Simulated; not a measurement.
# Li: what a guessed cell relaxes into, part 3 of 3

Where does this trial cell of Li go when cell and atoms are let free?

DFT PBE, scalar-relativistic, plane waves, PAW.

**4. Second relaxation, mesh chosen anew**

The input, input.yaml:

```yaml
crystal:
  lattice:
    - [5.0567312561, 0.0, 0.0]
    - [0.0, 5.9083887053, 0.0]
    - [0.0, 0.0, 5.4220305744]
  atoms:
    - { symbol: Li, position: [0.2499967864, 0.6249851147, 0.0] }
    - { symbol: Li, position: [0.2499993539, 0.6249954757, 0.5] }
    - { symbol: Li, position: [0.7500032136, 0.3750148853, 0.0] }
    - { symbol: Li, position: [0.7500006461, 0.3750045243, 0.5] }
    - { symbol: Li, position: [0.2500032136, 0.1249851147, 0.5] }
    - { symbol: Li, position: [0.2500006461, 0.1249954757, 0.0] }
    - { symbol: Li, position: [0.7499993539, 0.8750045243, 0.0] }
    - { symbol: Li, position: [0.7499967864, 0.8750148853, 0.5] }
basis:
  ecutwfc: 420
kpoints:
  mp_grid: { grid: [8, 6, 8] }
hamiltonian:
  xc: pbe
scf:
  occupations: { method: gaussian, width: 0.1 }
output:
  forces: true
  stress: true
  eigenvalues: true
  write_density: true
  write_potential: true
  elf: true
  volumetric_format: npy
relax:
  adjacent_minimum: "off"
  f_tol: 0.01
  max_steps: 80
  cell: { stress_tol: 0.05 }
```

Command:

```console
$ dft run input.yaml --threads 1 --pin off --max-ram 2560MiB --backend cpu --events-out ev --progress --plain --runs-dir out
```

Output:

```text
Warning: the atoms were moved onto the symmetric positions of the space group found under crystal.symmetry.tolerance 1.0e-5 (fractional; no operation is sought that the atoms, as they stand in a round, miss by more than twice it, and no atom is moved by as much as it), and the run uses the moved positions. Before a round's move an operation carried an atom to 3.25e-5 Å from where it should land, the largest such distance. Atom 0 (counting from 0) moved farthest, by 1.63e-5 Å; the longest move in fractions of the cell, of whichever atom, is 0.32 of the tolerance, in 1 round. To run the atoms as typed, lower crystal.symmetry.tolerance until the operations that they miss are no longer found, or set crystal.symmetry.detect: false (a key that needs symmetry detection or time reversal refuses this as the deck is read). The positions used, in the order of the run's atom list: position: [0.25, 0.6249851147, 0.0]; position: [0.25, 0.6249954757, 0.5]; position: [0.75, 0.3750148853, 0.0]; position: [0.75, 0.3750045243, 0.5]; position: [0.25, 0.1249851147, 0.5]; position: [0.25, 0.1249954757, 0.0]; position: [0.75, 0.8750045243, 0.0]; position: [0.75, 0.8750148853, 0.5];
Warning: at least one further symmetry operation maps every atom of the structure, as the run holds it, onto an atom to within 1.04e-5 (fractional), and is not used: to satisfy it, and what else the atoms miss by up to 2.00e-5, twice crystal.symmetry.tolerance (1.0e-5), an atom would have to move by the tolerance or more, and atoms are only ever moved by less. The run uses 16 unitary operations. The run imposes no operation that its atoms and lattice do not hold. Figures that only the operations left out would make equal are not made equal, and some can differ by far more than the structure misses those operations by: interpolated phonon frequencies and what the tetrahedron methods give by atom among them (crystal.symmetry.tolerance lists what is known). If the more symmetric structure is meant (of a frozen-density pass: in the run whose state it reads), write the positions to more decimals or symmetrise them, or raise the tolerance above 1.53e-5 and check the number of symmetry operations that the run reports. If the atoms are displaced on purpose, the operation is rightly left out
Warning: RAYON_NUM_THREADS=1 ignored (pool sized by the plan → 1); use --threads N
Engine: dft, x86_64-unknown-linux-gnu
Pseudopotentials: kind: paw
Pseudopotential: Li, paw, valence charge 3, recommended cutoff 420 eV (normal), Li.paw
Functional definition: PBE
  parameter kappa = 0.804
  parameter beta = 0.06672455060314922
  exchange = pbe_x(kappa = kappa, mu = beta*pi^2/3)
  correlation = pbe_c(beta = beta)
Crystal: 8 atoms, lattice volume = 161.995 Å³
Basis set: ecut = 420 eV, 3173 PW (Γ), exchange–correlation on 72×80×80 points (8 copies of the dense FFT grid, shifted against one another)
Bands: 20, of which v1, the nominal top of the filled ones, is band 12 counted from 1 (11 counted from 0)
Symmetry: 16 space group operations
Space group: Cmcm (ITA 63), of the structure as read, at distance tolerance 5.5e-5 Å
k-points: 100 of 384
Non-local potential: Li, projectors of the file, l = 0: 3, l = 1: 2, l = 2: 1
PAW form: soft (Blöchl's): semilocal exchange-correlation on the pseudo side does not see the compensation charge
PAW one-centre angular grid: Li, 110 points (default); XC on 64 Gauss nodes
Initial density: superposition of atomic densities (neutral atoms: chi_scale 0, normalization atom), corrected by the library's trained network
Initial wavefunctions: pseudopotential atomic-orbital guess
Functional: x = pbe(κ = 0.804, μ = 0.2195149727645171), c = pbe(β = 0.06672455060314922)
SCF iter   1: F=—  HF=-1636.981159 eV  |F-HF|=—  |Δ(HF+E_count)|=         —  Δρ=6.25e-4  dr2=8.15e-4  ethr=1.77e-3  ⟨swp⟩=5.2  Hψ=8668  notcnv=0  defer=1
preconditioner: auto → Kerker (q_TF=auto, 1.985 Å⁻¹)  [metal: Δε(μ)=0.009 eV  Ē_g=4.001 eV  σ=0.100 eV  W_gap=0.05  n_scr=18 (ndim 8)  ℏωp=8.3 eV  f_vac=0.000  D(μ)=3.85/eV (n_scr^D=26)]
SCF iter   2: F=—  HF=-1636.980607 eV  |F-HF|=—  |Δ(HF+E_count)|=   5.52e-4  Δρ=4.20e-4  dr2=4.03e-4  ethr=3.40e-6  ⟨swp⟩=1.3  Hψ=2885  notcnv=0  defer=1
SCF iter   3: F=—  HF=-1636.980704 eV  |F-HF|=—  |Δ(HF+E_count)|=   9.68e-5  Δρ=6.23e-5  dr2=7.97e-6  ethr=1.68e-6  ⟨swp⟩=1.0  Hψ=1752  notcnv=0  defer=1
SCF iter   4: F=—  HF=-1636.980657 eV  |F-HF|=—  |Δ(HF+E_count)|=   4.74e-5  Δρ=6.23e-6  dr2=2.98e-8  ethr=3.32e-8  ⟨swp⟩=2.4  Hψ=2292  notcnv=0  defer=1
iter 5 did not close the SCF: its close was put off for the readings that it lacked (scf_convergence_deferred on its scf_iter line)
SCF iter   5: F=-1636.980657 eV  HF=-1636.980657 eV  |F-HF|=1.63e-8  |Δ(HF+E_count)|=   1.05e-8  Δρ=2.92e-6  dr2=8.00e-9  ethr=1.24e-10  ⟨swp⟩=2.0  Hψ=2952  notcnv=0  defer=1
SCF iter   6: F=-1636.980657 eV  HF=-1636.980657 eV  |F-HF|=4.03e-10  |Δ(HF+E_count)|=   1.67e-8  Δρ=5.16e-7  dr2=3.65e-10  ethr=3.33e-11  ⟨swp⟩=5.9  Hψ=9022  notcnv=0
SCF 1 converged in 6 iterations: F = -1636.980657 eV  dr2 = 3.65e-10
relax step   1: F+E_penalty+E_count = -1636.98065652 eV  Δ(F+E_penalty+E_count) = +0.000e0 eV  max|allowed force component| = 1.331e-4 eV/Å  Δτ_max = 0.0000 Å  P = +0.001 GPa  Ω = 161.995 Å³  (6 SCF iters, dr2 threshold 1.00e-7 eV, accepted)
Crystal: 8 atoms, lattice volume = 161.996 Å³
Basis set: ecut = 420 eV, 3181 PW (Γ), exchange–correlation on 72×80×80 points (8 copies of the dense FFT grid, shifted against one another)
Initial density: handed on by an earlier stage of this run
Initial wavefunctions: those handed on with the density
iter 1 solved again at ethr=1.07e-8 eV; its pass at ethr=3.10e-3 eV (dr2=2.58e-6 eV) is discarded
SCF iter   1: F=—  HF=-1636.980934 eV  |F-HF|=—  |Δ(HF+E_count)|=         —  Δρ=2.96e-5  dr2=2.01e-6  ethr=1.07e-8  ⟨swp⟩=2.0  Hψ=10364  notcnv=0
preconditioner: auto → Kerker (q_TF=auto, 1.985 Å⁻¹)  [metal: Δε(μ)=0.006 eV  Ē_g=4.001 eV  σ=0.100 eV  W_gap=0.03  n_scr=18 (ndim 8)  ℏωp=8.3 eV  f_vac=0.000  D(μ)=3.85/eV (n_scr^D=26)]
SCF iter   2: F=—  HF=-1636.980896 eV  |F-HF|=—  |Δ(HF+E_count)|=   3.85e-5  Δρ=2.04e-5  dr2=9.63e-7  ethr=8.36e-9  ⟨swp⟩=2.1  Hψ=2541  notcnv=0
SCF iter   3: F=-1636.980896 eV  HF=-1636.980896 eV  |F-HF|=7.31e-9  |Δ(HF+E_count)|=   3.04e-7  Δρ=2.01e-6  dr2=5.42e-9  ethr=6.85e-11  ⟨swp⟩=5.0  Hψ=8524  notcnv=0
SCF 2 converged in 3 iterations: F = -1636.980896 eV  dr2 = 5.42e-9
relax step   2: F+E_penalty+E_count = -1636.98089611 eV  Δ(F+E_penalty+E_count) = -2.396e-4 eV  max|allowed force component| = 6.304e-5 eV/Å  Δτ_max = 0.0001 Å  P = +0.000 GPa  Ω = 161.996 Å³  energy of the carried Pulay correction = +3.369e-8 eV  (3 SCF iters, dr2 threshold 1.64e-8 eV, accepted)
Crystal: 8 atoms, lattice volume = 161.985 Å³
Basis set: ecut = 420 eV, 3169 PW (Γ), exchange–correlation on 72×80×80 points (8 copies of the dense FFT grid, shifted against one another)
iter 1 solved again at ethr=3.11e-8 eV; its pass at ethr=3.10e-3 eV (dr2=7.47e-6 eV) is discarded
SCF iter   1: F=—  HF=-1636.981082 eV  |F-HF|=—  |Δ(HF+E_count)|=         —  Δρ=5.02e-5  dr2=5.98e-6  ethr=3.11e-8  ⟨swp⟩=2.0  Hψ=10362  notcnv=0
preconditioner: auto → Kerker (q_TF=auto, 1.985 Å⁻¹)  [metal: Δε(μ)=0.027 eV  Ē_g=4.002 eV  σ=0.100 eV  W_gap=0.15  n_scr=18 (ndim 8)  ℏωp=8.3 eV  f_vac=0.000  D(μ)=3.82/eV (n_scr^D=26)]
SCF iter   2: F=—  HF=-1636.981038 eV  |F-HF|=—  |Δ(HF+E_count)|=   4.45e-5  Δρ=3.50e-5  dr2=2.95e-6  ethr=2.49e-8  ⟨swp⟩=1.8  Hψ=2322  notcnv=0
SCF iter   3: F=—  HF=-1636.981039 eV  |F-HF|=—  |Δ(HF+E_count)|=   8.57e-7  Δρ=2.48e-6  dr2=7.80e-9  ethr=1.23e-8  ⟨swp⟩=1.0  Hψ=2024  notcnv=0
SCF iter   4: F=-1636.981039 eV  HF=-1636.981039 eV  |F-HF|=4.64e-10  |Δ(HF+E_count)|=  9.45e-10  Δρ=6.40e-7  dr2=3.91e-10  ethr=2.65e-11  ⟨swp⟩=5.3  Hψ=7436  notcnv=0
SCF 3 converged in 4 iterations: F = -1636.981039 eV  dr2 = 3.91e-10
relax step   3: F+E_penalty+E_count = -1636.98103868 eV  Δ(F+E_penalty+E_count) = -1.426e-4 eV  max|allowed force component| = 1.528e-3 eV/Å  Δτ_max = 0.0009 Å  P = +0.000 GPa  Ω = 161.985 Å³  energy of the carried Pulay correction = +1.953e-7 eV  (4 SCF iters, dr2 threshold 6.37e-9 eV, accepted)
Initial wavefunctions: pseudopotential atomic-orbital guess (no wavefunctions were taken with the density)
iter 1 solved again at ethr=1.51e-10 eV; its pass at ethr=3.10e-3 eV (dr2=3.62e-8 eV) is discarded
SCF iter   1: F=—  HF=-1636.981083 eV  |F-HF|=—  |Δ(HF+E_count)|=         —  Δρ=1.33e-5  dr2=6.74e-9  ethr=1.51e-10  ⟨swp⟩=3.3  Hψ=14440  notcnv=0
preconditioner: auto → Kerker (q_TF=auto, 1.985 Å⁻¹)  [metal: Δε(μ)=0.028 eV  Ē_g=4.002 eV  σ=0.100 eV  W_gap=0.15  n_scr=18 (ndim 8)  ℏωp=8.3 eV  f_vac=0.000  D(μ)=3.82/eV (n_scr^D=26)]
SCF iter   2: F=—  HF=-1636.981037 eV  |F-HF|=—  |Δ(HF+E_count)|=   4.52e-5  Δρ=6.70e-6  dr2=1.79e-9  ethr=2.81e-11  ⟨swp⟩=2.0  Hψ=3258  notcnv=0
SCF iter   3: F=-1636.981038 eV  HF=-1636.981038 eV  |F-HF|=5.95e-9  |Δ(HF+E_count)|=   3.37e-7  Δρ=8.86e-7  dr2=5.60e-11  ethr=1.00e-12  ⟨swp⟩=3.5  Hψ=7650  notcnv=0
SCF 4 converged in 3 iterations: F = -1636.981038 eV  dr2 = 5.60e-11
relax step   4: F+E_penalty+E_count = -1636.98103772 eV  Δ(F+E_penalty+E_count) = +9.612e-7 eV  max|allowed force component| = 1.528e-3 eV/Å  Δτ_max = 0.0000 Å  P = +0.000 GPa  Ω = 161.985 Å³  stress off target by 4.26e-3 GPa  SCF on the basis re-selected at this cell (its energy is not comparable with the rows above)  (3 SCF iters)
basis re-selected at this cell: Δ(F+E_penalty+E_count) = +9.612e-7 eV, ΔP = +0.000 GPa vs the last step (what re-selecting the basis moved, of the pressure what is left beyond the Pulay correction that the steps carried, after the strain that the cell walked since its last selection, with what the two solves' SCF thresholds leave and, on support functions, any second-order correction that the steps lacked; it is no measure of the basis error at this ecutwfc). This SCF's stress stands 4.26e-3 GPa from its target on what of the cell is left free (relax.cell.stress_tol is 5.00e-2 GPa) and its largest allowed force component is 1.53e-3 eV/Å (relax.f_tol is 1.00e-2 eV/Å): within both
SCF converged after 3 iterations
Free energy (F): -1636.981038 eV
Harris-Foulkes:  -1636.981038 eV  (|F-HF|=5.95e-9)
Internal energy: -1636.961920 eV  (E = F + TS)
E sigma→0 (E₀):  -1636.971479 eV
Entropy (-TS):   -0.019118 eV (-2.390 meV/atom)
Fermi energy:    0.966215 eV
--- Per-component energies (eV) ---
  E_band       = -732.863262
  E_kinetic    = 169.688239
  E_local      = -1064.152323  (includes V_loc(G=0)·N_el)
  E_nonlocal   = -265.954892
  E_hartree    = 316.232242
  E_xc         = -80.586848
  E_vxc        = -103.738036  (∫ρ·V_xc dr)
  E_paw        = -168.110158  (= ΣΔE_a)
  E_vpaw       = -101.170848  (= ΣTr[D̂ρ^β])
  E_aug_tail   = 0.000147  (compensation charges beyond the density's cutoff)
  E_ewald      = -544.078328
  E_smearing   = -0.019118  (= −TS)
  E_closure    = 0.000000  (closes the sum)
  Σ components = -1636.981038   (vs F -1636.981038, Δ=0.00e0)
--- Forces (eV/Å), atoms counted from 1 ---
  atom   1  Li    -0.00000000     0.00152782     0.00000000
  atom   2  Li     0.00000000    -0.00088489    -0.00000000
  atom   3  Li     0.00000000    -0.00152782    -0.00000000
  atom   4  Li    -0.00000000     0.00088489     0.00000000
  atom   5  Li    -0.00000000     0.00152782     0.00000000
  atom   6  Li     0.00000000    -0.00088489    -0.00000000
  atom   7  Li    -0.00000000     0.00088489     0.00000000
  atom   8  Li     0.00000000    -0.00152782    -0.00000000
  max |Σ_I F_I| component: 8.47e-22 eV/Å
--- Stress (GPa, compression-positive) ---
       -0.003419       0.000000       0.000000
        0.000000       0.000327      -0.000000
        0.000000      -0.000000       0.004260
  P = ⅓ Tr σ = 0.0004 GPa (0.004 kbar)
--- Band table (eV; the first three rows and the last of 100) ---
  k-point 0: bands = ["-45.6442", "-45.6248", "-45.6248", "-45.6247", "-45.6215", "-45.6036", "-45.6036", "-45.6034", "-2.5298", "0.3559", "0.6248", "0.6262", "0.8291", "3.0469", "3.7778", "4.4173", "4.4192", "4.7492", "4.9900", "4.9920"]
  k-point 1: bands = ["-45.6434", "-45.6240", "-45.6240", "-45.6238", "-45.6223", "-45.6044", "-45.6044", "-45.6043", "-2.4700", "0.0734", "0.6950", "0.6963", "0.9063", "3.4618", "3.8139", "3.8140", "3.8154", "4.3074", "4.9744", "5.1742"]
  k-point 2: bands = ["-45.6409", "-45.6248", "-45.6217", "-45.6217", "-45.6216", "-45.6067", "-45.6067", "-45.6066", "-2.2913", "-0.4950", "0.9046", "0.9059", "1.1372", "3.0367", "3.0371", "3.5031", "3.9254", "4.4276", "4.8012", "5.4037"]
  k-point 99: bands = ["-45.6189", "-45.6189", "-45.6189", "-45.6189", "-45.6188", "-45.6188", "-45.6188", "-45.6188", "0.3710", "0.3710", "0.3710", "0.3710", "0.3715", "0.3715", "0.3715", "0.3715", "7.1053", "7.1053", "7.1053", "7.1053"]
--- Relaxed structure (3 steps of the walk, 3 accepted, 1 SCFs on fresh bases) ---
  F+E_penalty+E_count = -1636.98103772 eV   max|allowed force component| = 1.528e-3 eV/Å   (the final SCF, on the basis selected at the relaxed cell)
  cell:  # Å, volume = 161.9848 Å³
    - [5.081723260337706, -4.144747188178898e-32, -1.5012354863104414e-32]
    - [-4.842807780899767e-32, 5.880112540141801, -1.6332965309922484e-18]
    - [-1.6096850502645135e-32, -1.4988492074256264e-18, 5.420978276474562]
  atoms:
    - { symbol: Li, position: [0.25, 0.6248597583508163, -7.582870979808002e-21] }
    - { symbol: Li, position: [0.25, 0.6250192897635355, 0.49999999999999994] }
    - { symbol: Li, position: [0.75, 0.37514024164918347, 7.582870979807978e-21] }
    - { symbol: Li, position: [0.75, 0.37498071023646445, 0.49999999999999994] }
    - { symbol: Li, position: [0.25, 0.12485975835081639, 0.49999999999999994] }
    - { symbol: Li, position: [0.25, 0.12501928976353543, 1.4405251307209528e-21] }
    - { symbol: Li, position: [0.75, 0.8749807102364644, -1.4405251307209287e-21] }
    - { symbol: Li, position: [0.75, 0.8751402416491836, 0.49999999999999994] }
```

Run time: 33 s. Hardware: 1 thread of Intel Xeon 6975P-C (Granite Rapids), shared host; peak memory 0.71 GiB.

The steps of the relaxation:

```
step  E - E(step 1) (eV/cell)  largest force component (eV/Å)  pressure (GPa)  volume (Å³)
   1                   0.0000                          0.0001            0.00       161.99
   2                  -0.0002                          0.0001            0.00       162.00
   3                  -0.0004                          0.0015            0.00       161.98
   4                  -0.0004                          0.0015            0.00       161.98
```

Step 1 is the start. Step 4 repeats the geometry before it on a plane-wave basis chosen anew for that cell, so its energy need not be comparable with the rows above.

|  | before | after | change |
| --- | --- | --- | --- |
| a (Å) | 5.057 | 5.082 | +0.5 % |
| b (Å) | 5.908 | 5.880 | -0.5 % |
| c (Å) | 5.422 | 5.421 | 0.0 % |
| volume (Å³/atom) | 20.25 | 20.25 | 0.0 % |
| shortest distance (Å) | 2.711 | 2.710 | 0.0 % |
| space group (0.01 Å) | Cmmm | P6/mmm | changed |

Density in a lattice plane of the grid's cell (edges 5.88 and 5.42 Å, at 0.250 of the third edge), which holds Li.

Ten even steps from '0' (0.05 e/Å³) to '9' (8.33 e/Å³):
```
002420000000002420000000
000000000000000000000000
000000000000000000000000
000000000000000000000000
000000000000000000000000
000000000000000000000000
000000000000000000000000
002420000000002420000000
016961000000016961000000
002420000000002420000000
000000000000000000000000
000000000000000000000000
000000000000000000000000
000000000000000000000000
000000000000000000000000
000000000000000000000000
002420000000002420000000
016961000000016961000000
```
Columns run along the first of these edges and rows up along the second, over one cell in 24 and 18 even steps from the bottom left corner. Atoms in the plane (fractional): Li at (0.62, 1.00), Li at (0.63, 0.50), Li at (0.12, 0.50), Li at (0.13, 0.00).

ELF in the same plane.

Ten even steps from '0' (0.00) to '9' (0.99):
```
028983014531028983014531
001210025652001210025652
210001256665210001256665
542224566666542224566666
542224566666542224566666
210001256665210001256665
001210025652001210025652
028983014531028983014531
059996003430059996003430
028983014531028983014531
001210025652001210025652
210001256665210001256665
542224566666542224566666
542224566666542224566666
210001256665210001256665
001210025652001210025652
028983014531028983014531
059996003430059996003430
```
Columns run along the first of these edges and rows up along the second, over one cell in 24 and 18 even steps from the bottom left corner. Atoms in the plane (fractional): Li at (0.62, 1.00), Li at (0.63, 0.50), Li at (0.12, 0.50), Li at (0.13, 0.00).

Both are smooth fields of the valence electrons: close to the nuclei they are not physical.

Outside the cores ELF peaks at 0.70 between the atoms, 2.1 Å from Li.

**5. Summary of results**

What follows sums up all 3 parts. Changes of volume or cell count from the first structure of part 1.

| quantity | value |
| --- | --- |
| symmetry at the end (tolerance 0.05 Å) | space group P6/mmm (No. 191) |
| conventional cell | a = 2.938 Å, b = 2.938 Å, c = 2.710 Å, α = 90.00°, β = 90.00°, γ = 120.00° |
| volume | 20.25 Å³/atom |
| energy over the standard state | +0.06 eV/atom |
| gap on the mesh | none (metal) |

What this shows: The symmetry goes from space group Pnnm (No. 58) to space group P6/mmm (No. 191) (read at 0.05 Å; 0.001 Å gives Cmcm (No. 63)), and the volume per atom grows by 8.5 % from the first guess. It lies above the element's standard state, so it is metastable at best. No finished test with a distortion of lower symmetry is shown, so the end may be a saddle point.
